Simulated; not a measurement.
# C4H11AlO: one molecule under many settings

Aim: run C4H11AlO under a spread of inputs, and see what each costs and gives.

Method: the settings change from run to run; program: unnamed code, Gaussian basis.

**1. The geometry**

The structure was relaxed beforehand with PBE0-D4 in a triple-zeta def2 set.

SMILES `C[CH2][Al]([OH])[CH2]C`, 17 atoms, charge 0, spin multiplicity 1.

Atoms are counted from 1 here; the program's logs count them from 0.

Bond lengths: C1–C2 1.531 Å, C1–H7 1.094 Å, C1–H8 1.094 Å, C1–H9 1.093 Å, C2–Al3 1.965 Å, C2–H10 1.097 Å, C2–H11 1.099 Å, Al3–O4 1.706 Å, Al3–C5 1.957 Å, O4–H12 0.955 Å, C5–C6 1.532 Å, C5–H13 1.095 Å, C5–H14 1.098 Å, C6–H15 1.094 Å, C6–H16 1.094 Å, C6–H17 1.094 Å. Angles: C2–C1–H7 111.8°, C2–C1–H8 112.3°, C2–C1–H9 111.8°, H7–C1–H8 107.0°, H7–C1–H9 106.7°, H8–C1–H9 107.0°, C1–C2–Al3 115.1°, C1–C2–H10 110.2°, C1–C2–H11 109.5°, Al3–C2–H10 109.3°, Al3–C2–H11 107.5°, H10–C2–H11 104.7°, C2–Al3–O4 120.4°, C2–Al3–C5 123.6°, O4–Al3–C5 116.1°, Al3–O4–H12 123.1°, Al3–C5–C6 114.8°, Al3–C5–H13 108.5° and more.

**2. wB97M-V/STO-3G**

Options: density fitting with cc-pVTZ-jkfit.

The input, in.yaml:

```yaml
crystal:
  periodic: [false, false, false]
  atoms:
    - {symbol: C, position_ang: [-1.367473, 1.709975, -0.306574]}
    - {symbol: C, position_ang: [-0.722862, 0.806799, -1.360820]}
    - {symbol: Al, position_ang: [0.873661, -0.168494, -0.761106]}
    - {symbol: O, position_ang: [2.107583, -0.567288, -1.869286]}
    - {symbol: C, position_ang: [1.150304, -0.760079, 1.083589]}
    - {symbol: C, position_ang: [-0.021028, -1.537129, 1.692402]}
    - {symbol: H, position_ang: [-0.690488, 2.507758, 0.012394]}
    - {symbol: H, position_ang: [-2.278124, 2.192448, -0.674760]}
    - {symbol: H, position_ang: [-1.641627, 1.152200, 0.593071]}
    - {symbol: H, position_ang: [-0.475811, 1.388752, -2.256883]}
    - {symbol: H, position_ang: [-1.455706, 0.063176, -1.703844]}
    - {symbol: H, position_ang: [2.082155, -0.316930, -2.791019]}
    - {symbol: H, position_ang: [2.065665, -1.360169, 1.122213]}
    - {symbol: H, position_ang: [1.356374, 0.125115, 1.700115]}
    - {symbol: H, position_ang: [0.162438, -1.807586, 2.736797]}
    - {symbol: H, position_ang: [-0.950153, -0.960180, 1.671387]}
    - {symbol: H, position_ang: [-0.214009, -2.468871, 1.152620]}
basis:
  gaussian: {orbitals: STO-3G, fitting: {mean_field: cc-pVTZ-jkfit}}
hamiltonian: {xc: {name: wB97M-V}}
output: {forces: true}
```

The run is started by

```sh
> dft run in.yaml --threads 4 --pin off --events-out ev --progress --plain --max-ram 11315MiB
```

The log of the run, shortened:

```text
Functional definition: wB97M-V
  name "wB97M-V"
  cite "Mardirossian & Head-Gordon, J. Chem. Phys. 144, 214110 (2016) doi:10.1063/1.4952647"
  cite "Becke, J. Chem. Phys. 107, 8554 (1997) doi:10.1063/1.475007"
  cite "Vydrov & Van Voorhis, J. Chem. Phys. 133, 244103 (2010) doi:10.1063/1.3521275"
  # Of w^i u^j: cxij and so on, Table III.
[...]
  gx(w, u) = 1 - cx + cx01*u + cx10*w
  gss(w, u) = css00 + css04*u^4 + css10*w + css20*w^2 + css43*w^4*u^3
  gos(w, u) = cos00 + cos10*w + (cos20 + cos21*u)*w^2 + (cos60 + cos61*u)*w^6
[...]
      + integral(e_c_pw_mod_opposite_spin*gos(b97_w_opposite, b97_u_opposite)) + vv10(b, c)
846 factors; integrals over basis functions are off by at most 8.1e-4 eV
846 factors; integrals over basis functions are off by at most 3.1e-7 eV
[...]
mean field -12813.42401063 eV, -470.8846471400 hartree, gradient 1.8e-5 eV, S^2 0.000000; 0 other end points of the search recorded, 0 dependent functions left out
[...]
reference -12813.42404712 eV, -470.8846484810 hartree; 28, 28 occupied and 17, 17 virtual orbitals, 846 factors
Total energy: -12813.42404712 eV, -470.8846484810 hartree
Atom 0 at    -1.367473     1.709975    -0.306574 Å, force    -0.169079     0.271041     0.254976 eV/Å
Atom 1 at    -0.722862     0.806799    -1.360820 Å, force     1.216234    -1.110348    -0.185553 eV/Å
Atom 2 at     0.873661    -0.168494    -0.761106 Å, force     0.015547     0.123721    -0.684780 eV/Å
Atom 3 at     2.107583    -0.567288    -1.869286 Å, force     0.038606    -1.115108     4.315134 eV/Å
Atom 4 at     1.150304    -0.760079     1.083589 Å, force     0.434468     0.801422    -1.403292 eV/Å
Atom 5 at    -0.021028    -1.537129     1.692402 Å, force    -0.286232    -0.253262     0.163098 eV/Å
Atom 6 at    -0.690488     2.507758     0.012394 Å, force     0.151759     0.144655     0.012720 eV/Å
Atom 7 at    -2.278124     2.192448    -0.674760 Å, force    -0.168823     0.086495    -0.091285 eV/Å
Atom 8 at    -1.641627     1.152200     0.593071 Å, force    -0.053301    -0.160844     0.133621 eV/Å
Atom 9 at    -0.475811     1.388752    -2.256883 Å, force    -0.041804     0.196345     0.020552 eV/Å
Atom 10 at    -1.455706     0.063176    -1.703844 Å, force    -0.134546     0.050547     0.093215 eV/Å
Atom 11 at     2.082155    -0.316930    -2.791019 Å, force    -0.856113     1.215035    -2.900971 eV/Å
Atom 12 at     2.065665    -1.360169     1.122213 Å, force    -0.004949    -0.191499     0.124412 eV/Å
Atom 13 at     1.356374     0.125115     1.700115 Å, force    -0.088175    -0.011391     0.093915 eV/Å
Atom 14 at     0.162438    -1.807586     2.736797 Å, force     0.065829    -0.041491     0.192195 eV/Å
Atom 15 at    -0.950153    -0.960180     1.671387 Å, force    -0.127453     0.163093    -0.019030 eV/Å
Atom 16 at    -0.214009    -2.468871     1.152620 Å, force     0.008030    -0.168410    -0.118929 eV/Å
Dipole moment:    -0.020122     0.084933    -0.230549 e Å
```

Run time: 4 s. Hardware: 4 threads of Arm Neoverse V2, shared host; peak memory 0.26 GiB.

Largest force 4.457 eV/Å, dipole 1.18 D.

**3. wB97X/def2-SVPD**

This run has coordinates scaled by 1.12, density fitting with def2-universal-jkfit, high accuracy.

The input, in.yaml:

```yaml
crystal:
  periodic: [false, false, false]
  atoms:
    - {symbol: C, position_ang: [-1.531570, 1.915172, -0.343363]}
    - {symbol: C, position_ang: [-0.809606, 0.903615, -1.524118]}
    - {symbol: Al, position_ang: [0.978500, -0.188713, -0.852439]}
    - {symbol: O, position_ang: [2.360493, -0.635362, -2.093600]}
    - {symbol: C, position_ang: [1.288341, -0.851288, 1.213620]}
    - {symbol: C, position_ang: [-0.023551, -1.721585, 1.895490]}
    - {symbol: H, position_ang: [-0.773346, 2.808689, 0.013881]}
    - {symbol: H, position_ang: [-2.551499, 2.455542, -0.755731]}
    - {symbol: H, position_ang: [-1.838622, 1.290464, 0.664240]}
    - {symbol: H, position_ang: [-0.532908, 1.555402, -2.527709]}
    - {symbol: H, position_ang: [-1.630391, 0.070757, -1.908305]}
    - {symbol: H, position_ang: [2.332014, -0.354962, -3.125941]}
    - {symbol: H, position_ang: [2.313545, -1.523390, 1.256879]}
    - {symbol: H, position_ang: [1.519139, 0.140128, 1.904129]}
    - {symbol: H, position_ang: [0.181931, -2.024497, 3.065213]}
    - {symbol: H, position_ang: [-1.064172, -1.075401, 1.871954]}
    - {symbol: H, position_ang: [-0.239690, -2.765135, 1.290934]}
basis:
  gaussian: {orbitals: def2-SVPD, fitting: {mean_field: def2-universal-jkfit}}
hamiltonian: {xc: {name: wB97X}}
accuracy: high
```

Same command.

The log of the run, shortened:

```text
Functional definition: wB97X
  name "wB97X"
  cite "Chai & Head-Gordon, J. Chem. Phys. 128, 084106 (2008) doi:10.1063/1.2834918"
  cite "Becke, J. Chem. Phys. 107, 8554 (1997) doi:10.1063/1.475007"
[...]
  # The coefficients of nought are those of the uniform gas.
[...]
      + exact_x_lr(omega)
[...]
      + integral(e_c_pw_opposite_spin*poly(b97_u_opposite, 1, cos1, cos2, cos3, cos4))
703 factors; integrals over basis functions are off by at most 3.3e-1 eV
703 factors; integrals over basis functions are off by at most 2.1e-5 eV
[...]
mean field -12961.21713364 eV, -476.3159442328 hartree, gradient 3.6e-8 eV, S^2 0.000000; 0 other end points of the search recorded, 0 dependent functions left out
reference -12961.21712814 eV, -476.3159440305 hartree; 28, 28 occupied and 187, 187 virtual orbitals, 703 factors
Total energy: -12961.21712814 eV, -476.3159440305 hartree
```

Run time: 27 s. Hardware: 4 threads of Arm Neoverse V2, shared host; peak memory 1 GiB.

**4. wB97X/aug-pcseg-2**

This run has density fitting with def2-universal-jkfit, the search for lower states set to full.

The input, in.yaml:

```yaml
crystal:
  periodic: [false, false, false]
  atoms:
    - {symbol: C, position_ang: [-1.367473, 1.709975, -0.306574]}
    - {symbol: C, position_ang: [-0.722862, 0.806799, -1.360820]}
    - {symbol: Al, position_ang: [0.873661, -0.168494, -0.761106]}
    - {symbol: O, position_ang: [2.107583, -0.567288, -1.869286]}
    - {symbol: C, position_ang: [1.150304, -0.760079, 1.083589]}
    - {symbol: C, position_ang: [-0.021028, -1.537129, 1.692402]}
    - {symbol: H, position_ang: [-0.690488, 2.507758, 0.012394]}
    - {symbol: H, position_ang: [-2.278124, 2.192448, -0.674760]}
    - {symbol: H, position_ang: [-1.641627, 1.152200, 0.593071]}
    - {symbol: H, position_ang: [-0.475811, 1.388752, -2.256883]}
    - {symbol: H, position_ang: [-1.455706, 0.063176, -1.703844]}
    - {symbol: H, position_ang: [2.082155, -0.316930, -2.791019]}
    - {symbol: H, position_ang: [2.065665, -1.360169, 1.122213]}
    - {symbol: H, position_ang: [1.356374, 0.125115, 1.700115]}
    - {symbol: H, position_ang: [0.162438, -1.807586, 2.736797]}
    - {symbol: H, position_ang: [-0.950153, -0.960180, 1.671387]}
    - {symbol: H, position_ang: [-0.214009, -2.468871, 1.152620]}
basis:
  gaussian: {orbitals: aug-pcseg-2, fitting: {mean_field: def2-universal-jkfit}}
hamiltonian: {xc: {name: wB97X}}
scf: {lower_state_search: full}
output: {forces: true}
```

Same command.

The log of the run, shortened:

```text
Functional definition: wB97X
  name "wB97X"
  cite "Chai & Head-Gordon, J. Chem. Phys. 128, 084106 (2008) doi:10.1063/1.2834918"
  cite "Becke, J. Chem. Phys. 107, 8554 (1997) doi:10.1063/1.475007"
[...]
  # The coefficients of nought are those of the uniform gas.
[...]
      + exact_x_lr(omega)
[...]
      + integral(e_c_pw_opposite_spin*poly(b97_u_opposite, 1, cos1, cos2, cos3, cos4))
703 factors; integrals over basis functions are off by at most 1.0e0 eV
703 factors; integrals over basis functions are off by at most 7.4e-3 eV
[...]
mean field -12974.67038933 eV, -476.8103422604 hartree, gradient 6.6e-5 eV, S^2 0.000000; 0 other end points of the search recorded, 0 dependent functions left out
[...]
reference -12974.67032089 eV, -476.8103397454 hartree; 28, 28 occupied and 505, 505 virtual orbitals, 703 factors
Total energy: -12974.67032089 eV, -476.8103397454 hartree
[...]
Atom 7 at    -2.278124     2.192448    -0.674760 Å, force     0.075386    -0.042013     0.031042 eV/Å
Atom 8 at    -1.641627     1.152200     0.593071 Å, force     0.014178     0.023255    -0.043608 eV/Å
Atom 9 at    -0.475811     1.388752    -2.256883 Å, force    -0.033071    -0.035058     0.062260 eV/Å
Atom 10 at    -1.455706     0.063176    -1.703844 Å, force     0.041155     0.068083     0.022477 eV/Å
Atom 11 at     2.082155    -0.316930    -2.791019 Å, force     0.055340    -0.064814     0.142631 eV/Å
Atom 12 at     2.065665    -1.360169     1.122213 Å, force    -0.068711     0.037941     0.015664 eV/Å
Atom 13 at     1.356374     0.125115     1.700115 Å, force    -0.014715    -0.068871    -0.029205 eV/Å
Atom 14 at     0.162438    -1.807586     2.736797 Å, force    -0.016650     0.022946    -0.086222 eV/Å
Atom 15 at    -0.950153    -0.960180     1.671387 Å, force     0.046203    -0.023510    -0.001154 eV/Å
Atom 16 at    -0.214009    -2.468871     1.152620 Å, force     0.012670     0.059927     0.036100 eV/Å
Dipole moment:    -0.196534     0.145730    -0.111938 e Å
```

Run time: 35 s. Hardware: 4 threads of Arm Neoverse V2, shared host; peak memory 2.7 GiB.

Largest force 0.234 eV/Å, dipole 1.29 D.

**5. wB97/def2-TZVP**

Options: a point charge of 2.00 e beside it, relativity set to none.

in.yaml, as its differences from that of step 4:

```diff
@@ -21,5 +21,4 @@
 basis:
-  gaussian: {orbitals: aug-pcseg-2, fitting: {mean_field: def2-universal-jkfit}}
-hamiltonian: {xc: {name: wB97X}}
-scf: {lower_state_search: full}
+  gaussian: {orbitals: def2-TZVP, point_charges: [{charge: 2.00, position_ang: [5.739, 0.860, 0.046]}]}
+hamiltonian: {xc: {name: wB97}, pseudopotentials: {relativity: none}}
 output: {forces: true}
```

The command is unchanged.

The log of the run, shortened:

```text
Functional definition: wB97
  name "wB97"
  cite "Chai & Head-Gordon, J. Chem. Phys. 128, 084106 (2008) doi:10.1063/1.2834918"
  cite "Becke, J. Chem. Phys. 107, 8554 (1997) doi:10.1063/1.475007"
[...]
  # The coefficients of nought are those of the uniform gas.
[...]
      + integral(e_c_pw_opposite_spin*poly(b97_u_opposite, 1, cos1, cos2, cos3, cos4))
1614 factors; their error is unknown
591 factors; integrals over basis functions are off by at most 1.7e-5 eV
[...]
mean field -12975.41506555 eV, -476.8377086069 hartree, gradient 6.4e-5 eV, S^2 0.000000; 0 other end points of the search recorded, 0 dependent functions left out
[...]
reference -12975.41505168 eV, -476.8377080971 hartree; 28, 28 occupied and 230, 230 virtual orbitals, 1614 factors
Total energy: -12975.41505168 eV, -476.8377080971 hartree
[...]
Atom 7 at    -2.278124     2.192448    -0.674760 Å, force     0.062823    -0.052360    -0.000827 eV/Å
Atom 8 at    -1.641627     1.152200     0.593071 Å, force    -0.033026    -0.021463     0.022359 eV/Å
Atom 9 at    -0.475811     1.388752    -2.256883 Å, force    -0.066608     0.007434    -0.033128 eV/Å
Atom 10 at    -1.455706     0.063176    -1.703844 Å, force     0.050610     0.004777    -0.003543 eV/Å
Atom 11 at     2.082155    -0.316930    -2.791019 Å, force    -0.179698    -0.095364    -0.211421 eV/Å
Atom 12 at     2.065665    -1.360169     1.122213 Å, force     0.105640    -0.226482     0.132553 eV/Å
Atom 13 at     1.356374     0.125115     1.700115 Å, force    -0.056460     0.072080     0.148107 eV/Å
Atom 14 at     0.162438    -1.807586     2.736797 Å, force     0.020500     0.043497    -0.063760 eV/Å
Atom 15 at    -0.950153    -0.960180     1.671387 Å, force     0.044402     0.036974    -0.030522 eV/Å
Atom 16 at    -0.214009    -2.468871     1.152620 Å, force     0.023638     0.033220    -0.007617 eV/Å
Dipole moment:    -0.811244     0.050706    -0.143445 e Å
```

Wall time 10 s (4 threads of Arm Neoverse V2, shared host); peak memory 0.62 GiB.

Largest force 1.608 eV/Å, dipole 3.96 D.

(Continued in part 2 of 2.)
